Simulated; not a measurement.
# Bi4Se3: elastic constants, part 2 of 3

This session takes Bi4Se3 and sets out to find the equilibrium cell, relax to small forces and stress and compute the elastic constants.

DFT LDA, scalar-relativistic, plane waves, PAW.

## Step 4: A stricter relaxation, with the smearing for a metal

The response runs start from a cell at rest, found with their own mesh and filling of the bands.

input.yaml

```yaml
crystal:
  lattice:
    - [2.1171417032, 1.2223323323, 12.9674658484]
    - [-2.1171417032, 1.2223323323, 12.9674658484]
    - [0.0, -2.4446646646, 12.9674658484]
  atoms:
    - { symbol: Bi, position: [0.1443210123, 0.1443210123, 0.1443210123] }
    - { symbol: Bi, position: [0.8556789877, 0.8556789877, 0.8556789877] }
    - { symbol: Bi, position: [0.2869597399, 0.2869597399, 0.2869597399] }
    - { symbol: Bi, position: [0.7130402601, 0.7130402601, 0.7130402601] }
    - { symbol: Se, position: [0.4186829239, 0.4186829239, 0.4186829239] }
    - { symbol: Se, position: [0.5813170761, 0.5813170761, 0.5813170761] }
    - { symbol: Se, position: [0.0, 0.0, 0.0] }
basis:
  ecutwfc: 420
kpoints:
  mp_grid: { grid: [12, 12, 12] }
hamiltonian:
  xc: lda
scf:
  occupations: { method: fermi_dirac, width: 0.15 }
output:
  forces: true
  stress: true
  eigenvalues: true
relax:
  adjacent_minimum: "off"
  f_tol: 0.001
  max_steps: 60
  cell: { stress_tol: 0.01 }
```

The run is started by

```console
dft run input.yaml --threads 4 --pin off --max-ram 12288MiB --backend cpu --events-out ev --progress --plain --runs-dir out
```

Log:

```text
Warning: RAYON_NUM_THREADS=4 ignored (pool sized by the plan → 4); use --threads N
basis.fft_grid_basis auto: the FFT boxes are laid along the combinations [[1, 0, -1], [0, 1, -1], [0, 0, 1]] of the cell's own vectors, 4.234, 4.234 and 13.196 Å long. The dense box has 30×30×90 points. Along the cell's own vectors, as sized, it would have 90×90×90, 9.00 times as many. Of the 12 symmetry operations that the crystal satisfies within crystal.symmetry.tolerance (time reversal apart; of a slab, those that keep its plane) the dense box along the cell's own vectors carries 12, and the one as laid loses 8 of those. basis.fft_grid_basis: typed keeps the cell's own vectors: state it where this run's energies or levels are differenced outside the engine with another run's, or held beside a run that keeps those vectors.
band count auto-derived: 66 (N_el = 108.0; filled up to band 54; 65 by the electrons, moments and atoms)
Engine: dft, x86_64-unknown-linux-gnu
Pseudopotentials: kind: paw
Pseudopotential: Bi, paw, valence charge 15, recommended cutoff 420 eV (normal), Bi.paw
Pseudopotential: Se, paw, valence charge 16, recommended cutoff 420 eV (normal), Se.paw
Functional definition: SPW92
  exchange = slater_x
  correlation = pw_c
Crystal: 7 atoms, lattice volume = 201.347 Å³
Basis set: ecut = 420 eV, 3901 PW (Γ), FFT grids on a1−a3, a2−a3, a3
Bands: 66, of which v1, the nominal top of the filled ones, is band 54 counted from 1 (53 counted from 0)
Symmetry: 12 space group operations
Space group: R-3m (ITA 166), of the structure as read, at distance tolerance 5.9e-5 Å
k-points: 189 of 1728
Non-local potential: Bi, projectors of the file, l = 0: 2, l = 1: 2, l = 2: 2, l = 3: 2
Non-local potential: Se, projectors of the file, l = 0: 2, l = 1: 2, l = 2: 3, l = 3: 1
PAW form: soft (Blöchl's): semilocal exchange-correlation on the pseudo side does not see the compensation charge
PAW frozen core: Bi, regenerated for the run's functional, and the local potential with it (the file was generated under x = pbe(κ = 0.804, μ = 0.2195149727645171), c = pbe(β = 0.06672455060314922))
PAW frozen core: Se, regenerated for the run's functional, and the local potential with it (the file was generated under x = pbe(κ = 0.804, μ = 0.2195149727645171), c = pbe(β = 0.06672455060314922))
PAW one-centre angular grid: Bi, 590 points (default); XC on 64 Gauss nodes
PAW one-centre angular grid: Se, 590 points (default); XC on 64 Gauss nodes
Initial density: superposition of atomic densities (neutral atoms: chi_scale 0, normalization atom), corrected by the library's trained network
Initial wavefunctions: pseudopotential atomic-orbital guess
Functional: x = slater, c = lda
SCF iter   1: F=—  HF=-64495.102810 eV  |F-HF|=—  |Δ(HF+E_count)|=         —  Δρ=4.08e-3  dr2=3.31e-2  ethr=1.77e-3  ⟨swp⟩=8.9  Hψ=54089  notcnv=0
preconditioner: auto → Kerker (q_TF=auto, 2.459 Å⁻¹)  [metal: Δε(μ)=0.059 eV  Ē_g=9.385 eV  σ=0.150 eV  W_gap=0.10  n_scr=52 (ndim 8)  ℏωp=16.1 eV  f_vac=0.010  D(μ)=1.07/eV (n_scr^D=4)]
SCF iter   2: F=—  HF=-64495.096196 eV  |F-HF|=—  |Δ(HF+E_count)|=   6.61e-3  Δρ=2.34e-3  dr2=9.29e-3  ethr=3.06e-5  ⟨swp⟩=1.0  Hψ=14366  notcnv=0
SCF iter   3: F=—  HF=-64495.093897 eV  |F-HF|=—  |Δ(HF+E_count)|=   2.30e-3  Δρ=4.65e-4  dr2=9.20e-4  ethr=8.60e-6  ⟨swp⟩=2.1  Hψ=20888  notcnv=0
SCF iter   4: F=—  HF=-64495.093640 eV  |F-HF|=—  |Δ(HF+E_count)|=   2.57e-4  Δρ=2.06e-4  dr2=1.78e-4  ethr=8.51e-7  ⟨swp⟩=2.2  Hψ=22145  notcnv=0
SCF iter   5: F=—  HF=-64495.093595 eV  |F-HF|=—  |Δ(HF+E_count)|=   4.45e-5  Δρ=6.55e-5  dr2=3.62e-5  ethr=1.64e-7  ⟨swp⟩=2.0  Hψ=22660  notcnv=0
SCF iter   6: F=—  HF=-64495.093349 eV  |F-HF|=—  |Δ(HF+E_count)|=   2.46e-4  Δρ=3.19e-5  dr2=1.47e-5  ethr=3.35e-8  ⟨swp⟩=2.5  Hψ=20816  notcnv=0
SCF iter   7: F=—  HF=-64495.093348 eV  |F-HF|=—  |Δ(HF+E_count)|=   1.12e-6  Δρ=1.13e-5  dr2=2.10e-6  ethr=1.36e-8  ⟨swp⟩=2.0  Hψ=13413  notcnv=0
SCF iter   8: F=—  HF=-64495.093347 eV  |F-HF|=—  |Δ(HF+E_count)|=   6.13e-7  Δρ=6.04e-6  dr2=5.83e-7  ethr=1.94e-9  ⟨swp⟩=2.1  Hψ=22537  notcnv=0
SCF iter   9: F=-64495.093347 eV  HF=-64495.093347 eV  |F-HF|=4.62e-8  |Δ(HF+E_count)|=   5.71e-8  Δρ=3.12e-6  dr2=6.80e-8  ethr=9.26e-11  ⟨swp⟩=3.7  Hψ=45717  notcnv=0
SCF 1 converged in 9 iterations: F = -64495.093347 eV  dr2 = 6.80e-8
relax step   1: F+E_penalty+E_count = -64495.09334734 eV  Δ(F+E_penalty+E_count) = +0.000e0 eV  max|allowed force component| = 4.147e-2 eV/Å  Δτ_max = 0.0000 Å  P = +0.049 GPa  Ω = 201.347 Å³  (9 SCF iters, dr2 threshold 1.00e-7 eV, accepted)
Crystal: 7 atoms, lattice volume = 201.601 Å³
Initial density: handed on by an earlier stage of this run
Initial wavefunctions: those handed on with the density
iter 1 solved again at ethr=3.41e-7 eV; its pass at ethr=3.10e-3 eV (dr2=3.68e-4 eV) is discarded
SCF iter   1: F=—  HF=-64495.093336 eV  |F-HF|=—  |Δ(HF+E_count)|=         —  Δρ=4.67e-4  dr2=3.55e-4  ethr=3.41e-7  ⟨swp⟩=3.5  Hψ=61445  notcnv=0
preconditioner: auto → Kerker (q_TF=auto, 2.459 Å⁻¹)  [metal: Δε(μ)=0.021 eV  Ē_g=9.381 eV  σ=0.150 eV  W_gap=0.03  n_scr=52 (ndim 8)  ℏωp=16.1 eV  f_vac=0.009  D(μ)=1.10/eV (n_scr^D=4)]
SCF iter   2: F=—  HF=-64495.093243 eV  |F-HF|=—  |Δ(HF+E_count)|=   9.26e-5  Δρ=2.43e-4  dr2=1.11e-4  ethr=3.28e-7  ⟨swp⟩=1.2  Hψ=12630  notcnv=0
SCF iter   3: F=—  HF=-64495.093210 eV  |F-HF|=—  |Δ(HF+E_count)|=   3.31e-5  Δρ=4.14e-5  dr2=1.15e-5  ethr=1.03e-7  ⟨swp⟩=2.0  Hψ=21934  notcnv=0
SCF iter   4: F=—  HF=-64495.092973 eV  |F-HF|=—  |Δ(HF+E_count)|=   2.37e-4  Δρ=1.52e-5  dr2=3.41e-6  ethr=1.07e-8  ⟨swp⟩=2.0  Hψ=14517  notcnv=0
SCF iter   5: F=—  HF=-64495.092973 eV  |F-HF|=—  |Δ(HF+E_count)|=   2.52e-7  Δρ=6.72e-6  dr2=1.34e-6  ethr=3.16e-9  ⟨swp⟩=2.0  Hψ=21488  notcnv=0
SCF iter   6: F=—  HF=-64495.092973 eV  |F-HF|=—  |Δ(HF+E_count)|=   1.67e-7  Δρ=4.65e-6  dr2=2.03e-7  ethr=1.24e-9  ⟨swp⟩=2.0  Hψ=14487  notcnv=0
SCF iter   7: F=-64495.092973 eV  HF=-64495.092973 eV  |F-HF|=1.67e-8  |Δ(HF+E_count)|=   3.80e-8  Δρ=1.43e-6  dr2=2.23e-8  ethr=9.95e-11  ⟨swp⟩=4.7  Hψ=44428  notcnv=0
SCF 2 converged in 7 iterations: F = -64495.092973 eV  dr2 = 2.23e-8
relax step   2: F+E_penalty+E_count = -64495.09297289 eV  Δ(F+E_penalty+E_count) = +3.745e-4 eV  max|allowed force component| = 6.952e-2 eV/Å  Δτ_max = 0.0097 Å  P = -0.067 GPa  Ω = 201.601 Å³  energy of the carried Pulay correction = -4.416e-5 eV  (7 SCF iters, dr2 threshold 1.07e-7 eV, rejected (line search))
Crystal: 7 atoms, lattice volume = 201.456 Å³
iter 1 solved again at ethr=1.41e-7 eV; its pass at ethr=3.10e-3 eV (dr2=1.53e-4 eV) is discarded
SCF iter   1: F=—  HF=-64495.093830 eV  |F-HF|=—  |Δ(HF+E_count)|=         —  Δρ=2.97e-4  dr2=1.52e-4  ethr=1.41e-7  ⟨swp⟩=3.4  Hψ=54057  notcnv=0
preconditioner: auto → Kerker (q_TF=auto, 2.459 Å⁻¹)  [metal: Δε(μ)=0.048 eV  Ē_g=9.386 eV  σ=0.150 eV  W_gap=0.08  n_scr=52 (ndim 8)  ℏωp=16.1 eV  f_vac=0.008  D(μ)=1.08/eV (n_scr^D=4)]
SCF iter   2: F=—  HF=-64495.093789 eV  |F-HF|=—  |Δ(HF+E_count)|=   4.07e-5  Δρ=1.56e-4  dr2=4.90e-5  ethr=1.40e-7  ⟨swp⟩=1.2  Hψ=12527  notcnv=0
SCF iter   3: F=—  HF=-64495.093779 eV  |F-HF|=—  |Δ(HF+E_count)|=   1.08e-5  Δρ=2.62e-5  dr2=5.06e-6  ethr=4.54e-8  ⟨swp⟩=2.0  Hψ=21938  notcnv=0
SCF iter   4: F=—  HF=-64495.093534 eV  |F-HF|=—  |Δ(HF+E_count)|=   2.45e-4  Δρ=1.07e-5  dr2=1.29e-6  ethr=4.69e-9  ⟨swp⟩=3.0  Hψ=22738  notcnv=0
SCF iter   5: F=—  HF=-64495.093533 eV  |F-HF|=—  |Δ(HF+E_count)|=   2.32e-7  Δρ=4.99e-6  dr2=8.78e-7  ethr=1.19e-9  ⟨swp⟩=2.0  Hψ=22333  notcnv=0
SCF iter   6: F=—  HF=-64495.093533 eV  |F-HF|=—  |Δ(HF+E_count)|=   6.37e-8  Δρ=2.28e-6  dr2=1.30e-7  ethr=8.13e-10  ⟨swp⟩=1.0  Hψ=12474  notcnv=0
SCF iter   7: F=—  HF=-64495.093533 eV  |F-HF|=—  |Δ(HF+E_count)|=   1.31e-8  Δρ=9.20e-7  dr2=1.17e-8  ethr=1.20e-10  ⟨swp⟩=1.0  Hψ=12474  notcnv=0
SCF iter   8: F=—  HF=-64495.093533 eV  |F-HF|=—  |Δ(HF+E_count)|=  8.00e-10  Δρ=3.73e-7  dr2=4.80e-10  ethr=1.08e-11  ⟨swp⟩=2.0  Hψ=20749  notcnv=0
SCF iter   9: F=—  HF=-64495.093533 eV  |F-HF|=—  |Δ(HF+E_count)|=  3.06e-10  Δρ=1.95e-7  dr2=1.18e-10  ethr=1.00e-12  ⟨swp⟩=2.0  Hψ=22484  notcnv=0
SCF iter  10: F=—  HF=-64495.093533 eV  |F-HF|=—  |Δ(HF+E_count)|=  2.18e-11  Δρ=7.34e-8  dr2=2.02e-11  ethr=1.00e-12  ⟨swp⟩=1.0  Hψ=12474  notcnv=0
SCF iter  11: F=-64495.093533 eV  HF=-64495.093533 eV  |F-HF|=7.28e-12  |Δ(HF+E_count)|=  2.18e-11  Δρ=1.80e-8  dr2=1.40e-12  ethr=1.00e-12  ⟨swp⟩=5.0  Hψ=51773  notcnv=0
the search or the solves at the SCF's close seem to have found levels that the self-consistency loop had missed (the run counts 1). By its estimate they hold under 1e-12 electrons; where the run keeps them, the occupations were computed again with them
SCF 3 converged in 11 iterations: F = -64495.093533 eV  dr2 = 1.40e-12
relax step   3: F+E_penalty+E_count = -64495.09353331 eV  Δ(F+E_penalty+E_count) = -1.860e-4 eV  max|allowed force component| = 1.718e-3 eV/Å  Δτ_max = 0.0036 Å  P = -0.001 GPa  Ω = 201.456 Å³  energy of the carried Pulay correction = -1.889e-5 eV  (11 SCF iters, accepted)
iter 1 solved again at ethr=7.04e-10 eV; its pass at ethr=3.10e-3 eV (dr2=7.61e-7 eV) is discarded
SCF iter   1: F=—  HF=-64495.093534 eV  |F-HF|=—  |Δ(HF+E_count)|=         —  Δρ=8.76e-6  dr2=7.48e-7  ethr=7.04e-10  ⟨swp⟩=3.0  Hψ=51550  notcnv=0
preconditioner: auto → Kerker (q_TF=auto, 2.459 Å⁻¹)  [metal: Δε(μ)=0.047 eV  Ē_g=9.386 eV  σ=0.150 eV  W_gap=0.08  n_scr=52 (ndim 8)  ℏωp=16.1 eV  f_vac=0.008  D(μ)=1.08/eV (n_scr^D=4)]
SCF iter   2: F=—  HF=-64495.093534 eV  |F-HF|=—  |Δ(HF+E_count)|=   5.67e-8  Δρ=4.44e-6  dr2=3.31e-7  ethr=6.92e-10  ⟨swp⟩=1.0  Hψ=12474  notcnv=0
SCF iter   3: F=—  HF=-64495.093534 eV  |F-HF|=—  |Δ(HF+E_count)|=   3.24e-8  Δρ=1.33e-6  dr2=4.35e-8  ethr=3.06e-10  ⟨swp⟩=1.0  Hψ=12475  notcnv=0
SCF iter   4: F=—  HF=-64495.093534 eV  |F-HF|=—  |Δ(HF+E_count)|=   7.33e-9  Δρ=8.14e-7  dr2=1.17e-8  ethr=4.03e-11  ⟨swp⟩=2.0  Hψ=21138  notcnv=0
SCF iter   5: F=—  HF=-64495.093534 eV  |F-HF|=—  |Δ(HF+E_count)|=   2.31e-9  Δρ=4.42e-7  dr2=9.18e-10  ethr=1.09e-11  ⟨swp⟩=2.0  Hψ=13070  notcnv=0
SCF iter   6: F=-64495.093534 eV  HF=-64495.093534 eV  |F-HF|=1.31e-10  |Δ(HF+E_count)|=  1.46e-11  Δρ=1.87e-7  dr2=1.68e-10  ethr=1.00e-12  ⟨swp⟩=5.0  Hψ=46509  notcnv=0
SCF 4 converged in 6 iterations: F = -64495.093534 eV  dr2 = 1.68e-10
relax step   4: F+E_penalty+E_count = -64495.09353416 eV  Δ(F+E_penalty+E_count) = -8.514e-7 eV  max|allowed force component| = 8.794e-4 eV/Å  Δτ_max = 0.0002 Å  P = +0.001 GPa  Ω = 201.456 Å³  energy of the carried Pulay correction = -1.885e-5 eV  (6 SCF iters, dr2 threshold 1.84e-10 eV, accepted)
Initial wavefunctions: pseudopotential atomic-orbital guess (no wavefunctions were taken with the density)
iter 1 solved again at ethr=7.73e-8 eV; its pass at ethr=3.10e-3 eV (dr2=8.35e-5 eV) is discarded
SCF iter   1: F=—  HF=-64495.093791 eV  |F-HF|=—  |Δ(HF+E_count)|=         —  Δρ=4.04e-5  dr2=6.80e-8  ethr=7.73e-8  ⟨swp⟩=3.1  Hψ=88850  notcnv=0
SCF iter   2: F=—  HF=-64495.093552 eV  |F-HF|=—  |Δ(HF+E_count)|=   2.40e-4  Δρ=2.05e-5  dr2=1.76e-8  ethr=6.29e-11  ⟨swp⟩=3.2  Hψ=29940  notcnv=0
SCF iter   3: F=—  HF=-64495.093552 eV  |F-HF|=—  |Δ(HF+E_count)|=   8.69e-7  Δρ=5.33e-7  dr2=3.94e-10  ethr=1.63e-11  ⟨swp⟩=2.0  Hψ=13496  notcnv=0
SCF iter   4: F=—  HF=-64495.093552 eV  |F-HF|=—  |Δ(HF+E_count)|=  5.24e-10  Δρ=1.47e-7  dr2=4.97e-11  ethr=1.00e-12  ⟨swp⟩=2.0  Hψ=22841  notcnv=0
SCF iter   5: F=—  HF=-64495.093552 eV  |F-HF|=—  |Δ(HF+E_count)|=    0.00e0  Δρ=7.27e-8  dr2=2.56e-11  ethr=1.00e-12  ⟨swp⟩=1.0  Hψ=12474  notcnv=0
SCF iter   6: F=—  HF=-64495.093552 eV  |F-HF|=—  |Δ(HF+E_count)|=  1.46e-11  Δρ=2.35e-8  dr2=7.82e-12  ethr=1.00e-12  ⟨swp⟩=1.0  Hψ=12474  notcnv=0
SCF iter   7: F=-64495.093552 eV  HF=-64495.093552 eV  |F-HF|=2.18e-11  |Δ(HF+E_count)|=  1.46e-11  Δρ=1.73e-8  dr2=2.79e-12  ethr=1.00e-12  ⟨swp⟩=5.7  Hψ=55357  notcnv=0
SCF 5 converged in 7 iterations: F = -64495.093552 eV  dr2 = 2.79e-12
relax step   5: F+E_penalty+E_count = -64495.09355241 eV  Δ(F+E_penalty+E_count) = -1.825e-5 eV  max|allowed force component| = 8.796e-4 eV/Å  Δτ_max = 0.0000 Å  P = +0.001 GPa  Ω = 201.456 Å³  stress off target by 2.87e-3 GPa  SCF on the basis re-selected at this cell (its energy is not comparable with the rows above)  (7 SCF iters)
basis re-selected at this cell: Δ(F+E_penalty+E_count) = -1.825e-5 eV, ΔP = -0.000 GPa vs the last step (what re-selecting the basis moved, of the pressure what is left beyond the Pulay correction that the steps carried, after the strain that the cell walked since its last selection, with what the two solves' SCF thresholds leave and, on support functions, any second-order correction that the steps lacked; it is no measure of the basis error at this ecutwfc). This SCF's stress stands 2.87e-3 GPa from its target on what of the cell is left free (relax.cell.stress_tol is 1.00e-2 GPa) and its largest allowed force component is 8.80e-4 eV/Å (relax.f_tol is 1.00e-3 eV/Å): within both
SCF converged after 7 iterations
Free energy (F): -64495.093552 eV
Harris-Foulkes:  -64495.093552 eV  (|F-HF|=2.18e-11)
Internal energy: -64494.999478 eV  (E = F + TS)
E sigma→0 (E₀):  -64495.046515 eV
Entropy (-TS):   -0.094074 eV (-13.439 meV/atom)
Fermi energy:    10.028693 eV
--- Per-component energies (eV) ---
  E_band       = -1514.278297
  E_kinetic    = 1570.814746
  E_local      = -13470.829403  (includes V_loc(G=0)·N_el)
  E_nonlocal   = 490.597414
  E_hartree    = 5644.174263
  E_xc         = -915.996186
  E_vxc        = -877.876331  (∫ρ·V_xc dr)
  E_paw        = -46891.281302  (= ΣΔE_a)
  E_vpaw       = -515.329428  (= ΣTr[D̂ρ^β])
  E_aug_tail   = -0.003927  (compensation charges beyond the density's cutoff)
  E_ewald      = -10929.107630
  E_core_change = 6.632547  (= ΣΔE_core)
  E_smearing   = -0.094074  (= −TS)
  E_closure    = 0.000000  (closes the sum)
  Σ components = -64495.093552   (vs F -64495.093552, Δ=0.00e0)
--- Forces (eV/Å), atoms counted from 1 ---
  atom   1  Bi    -0.00000000    -0.00000000     0.00087956
  atom   2  Bi     0.00000000     0.00000000    -0.00087956
  atom   3  Bi     0.00000000     0.00000000     0.00008935
  atom   4  Bi    -0.00000000    -0.00000000    -0.00008935
  atom   5  Se     0.00000000     0.00000000    -0.00052805
  atom   6  Se    -0.00000000    -0.00000000     0.00052805
  atom   7  Se     0.00000000     0.00000000    -0.00000000
  max |Σ_I F_I| component: 1.08e-19 eV/Å
--- Stress (GPa, compression-positive) ---
        0.000620       0.000000      -0.000000
        0.000000       0.000620      -0.000000
       -0.000000      -0.000000       0.002866
  P = ⅓ Tr σ = 0.0014 GPa (0.014 kbar)
--- Band table (eV; the first three rows and the last of 189) ---
  k-point 0: bands = ["-38.1446", "-38.1446", "-38.1446", "-38.1446", "-38.1380", "-38.1380", "-38.1380", "-38.1380", "-38.1346", "-38.1346", "-38.0615", "-38.0608", "-38.0608", "-38.0510", "-38.0510", "-13.4012", "-13.4012", "-13.3975", "-13.3975", "-13.3774", "-13.3756", "-13.3756", "-13.3754", "-13.3694", "-13.3694", "-12.5967", "-12.5967", "-12.4498", "-12.4361", "-12.4361", "-12.2513", "-12.2416", "-12.2416", "-12.1314", "-12.1314", "-5.0070", "-4.4138", "-3.5339", "-2.4885", "-0.5607", "0.8838", "1.5907", "7.2357", "7.2357", "7.3452", "7.4549", "7.4549", "7.4804", "7.8358", "7.8358", "8.2269", "9.0914", "9.8691", "9.8691", "10.8230", "10.8230", "10.8790", "10.9290", "11.5636", "11.5636", "12.2856", "12.9382", "12.9382", "15.4073", "15.8166", "15.9111"]
  k-point 1: bands = ["-38.1446", "-38.1446", "-38.1446", "-38.1446", "-38.1380", "-38.1380", "-38.1380", "-38.1380", "-38.1346", "-38.1346", "-38.0615", "-38.0608", "-38.0608", "-38.0510", "-38.0510", "-13.4023", "-13.3999", "-13.3983", "-13.3962", "-13.3770", "-13.3764", "-13.3757", "-13.3742", "-13.3700", "-13.3693", "-12.5956", "-12.5907", "-12.4475", "-12.4355", "-12.4320", "-12.2527", "-12.2441", "-12.2422", "-12.1401", "-12.1318", "-4.9472", "-4.3607", "-3.4923", "-2.4363", "-0.5624", "0.7711", "1.5381", "6.7447", "6.8569", "7.0251", "7.3012", "7.3927", "7.6415", "7.8177", "7.8727", "8.2707", "9.5332", "9.6666", "9.8462", "10.3700", "10.4329", "10.7230", "11.7134", "11.8597", "12.0442", "12.4941", "12.7872", "12.9744", "15.0849", "15.3326", "15.9692"]
  k-point 2: bands = ["-38.1446", "-38.1446", "-38.1445", "-38.1445", "-38.1380", "-38.1380", "-38.1380", "-38.1380", "-38.1346", "-38.1346", "-38.0615", "-38.0608", "-38.0608", "-38.0510", "-38.0510", "-13.4055", "-13.4006", "-13.3965", "-13.3930", "-13.3789", "-13.3756", "-13.3753", "-13.3722", "-13.3702", "-13.3689", "-12.5927", "-12.5729", "-12.4464", "-12.4278", "-12.4199", "-12.2585", "-12.2514", "-12.2422", "-12.1652", "-12.1328", "-4.7704", "-4.2058", "-3.3791", "-2.2796", "-0.5906", "0.4597", "1.3778", "5.8399", "6.5224", "6.6529", "6.7561", "7.1501", "7.2930", "7.8991", "7.9122", "8.0876", "9.2307", "9.5740", "9.7937", "10.1648", "10.9076", "11.0685", "11.7070", "12.3003", "12.4314", "12.6621", "13.0952", "13.4599", "14.3830", "15.3472", "16.0503"]
  k-point 188: bands = ["-38.1446", "-38.1446", "-38.1446", "-38.1446", "-38.1380", "-38.1380", "-38.1380", "-38.1380", "-38.1346", "-38.1346", "-38.0615", "-38.0608", "-38.0608", "-38.0510", "-38.0510", "-13.4012", "-13.4012", "-13.3975", "-13.3975", "-13.3774", "-13.3756", "-13.3756", "-13.3754", "-13.3694", "-13.3694", "-12.5967", "-12.5967", "-12.4498", "-12.4361", "-12.4361", "-12.2513", "-12.2416", "-12.2416", "-12.1314", "-12.1314", "-4.9913", "-4.4732", "-3.3806", "-2.6711", "-0.2768", "0.5005", "1.7735", "7.1592", "7.2346", "7.2346", "7.4604", "7.4604", "7.7419", "7.8272", "7.8272", "8.1000", "9.2305", "9.9910", "9.9910", "10.3034", "10.5078", "10.5078", "11.7503", "11.9723", "11.9723", "11.9763", "12.6918", "12.6918", "15.4534", "15.7812", "15.8073"]
--- Relaxed structure (4 steps of the walk, 3 accepted, 1 SCFs on fresh bases) ---
  F+E_penalty+E_count = -64495.09355241 eV   max|allowed force component| = 8.796e-4 eV/Å   (the final SCF, on the basis selected at the relaxed cell)
  cell:  # Å, volume = 201.4556 Å³
    - [2.1168925442432185, 1.2221884802643312, 12.977498493599313]
    - [-2.1168925442432185, 1.2221884802643312, 12.977498493599313]
    - [-1.3738474172000516e-34, -2.4443769605286665, 12.977498493599313]
  atoms:
    - { symbol: Bi, position: [0.1442295214064387, 0.1442295214064387, 0.14422952140643866] }
    - { symbol: Bi, position: [0.8557704785935613, 0.8557704785935613, 0.8557704785935613] }
    - { symbol: Bi, position: [0.2870283191913067, 0.2870283191913067, 0.28702831919130667] }
    - { symbol: Bi, position: [0.7129716808086934, 0.7129716808086934, 0.7129716808086934] }
    - { symbol: Se, position: [0.4186005327234332, 0.4186005327234332, 0.4186005327234332] }
    - { symbol: Se, position: [0.5813994672765671, 0.5813994672765671, 0.5813994672765669] }
    - { symbol: Se, position: [-6.469775795922204e-21, -6.469775795922219e-21, -6.4697757959221475e-21] }
```

Run time: 6 min. Hardware: 4 threads of Intel Xeon at 2.50GHz (Skylake/Cascade Lake), shared host; peak memory 1.8 GiB.

Relaxation path:

| step | energy from step 1 (eV/cell) | largest force component (eV/Å) | pressure (GPa) | volume (Å³) |
| --- | --- | --- | --- | --- |
| 1 | 0.0000 | 0.0415 | 0.05 | 201.35 |
| 2 | 0.0004 | 0.0695 | -0.07 | 201.60 |
| 3 | -0.0002 | 0.0017 | 0.00 | 201.46 |
| 4 | -0.0002 | 0.0009 | 0.00 | 201.46 |
| 5 | -0.0002 | 0.0009 | 0.00 | 201.46 |

Step 1 is the start. Step 5 repeats the geometry before it on a plane-wave basis chosen anew for that cell, so its energy need not be comparable with the rows above. Step 2 was tried and not accepted.

Lengths and angles in the start's conventional setting:

|  | before | after | change |
| --- | --- | --- | --- |
| a (Å) | 4.234 | 4.234 | 0.0 % |
| b (Å) | 4.234 | 4.234 | 0.0 % |
| c (Å) | 38.902 | 38.932 | +0.1 % |
| volume (Å³/atom) | 28.76 | 28.78 | +0.1 % |
| shortest distance (Å) | 2.877 | 2.877 | 0.0 % |
| space group (0.01 Å) | R-3m | R-3m | same |

The run keeps the 12 symmetry operations of the start, so it could not have lowered the symmetry.

(Part 2 of 3 ends here.)
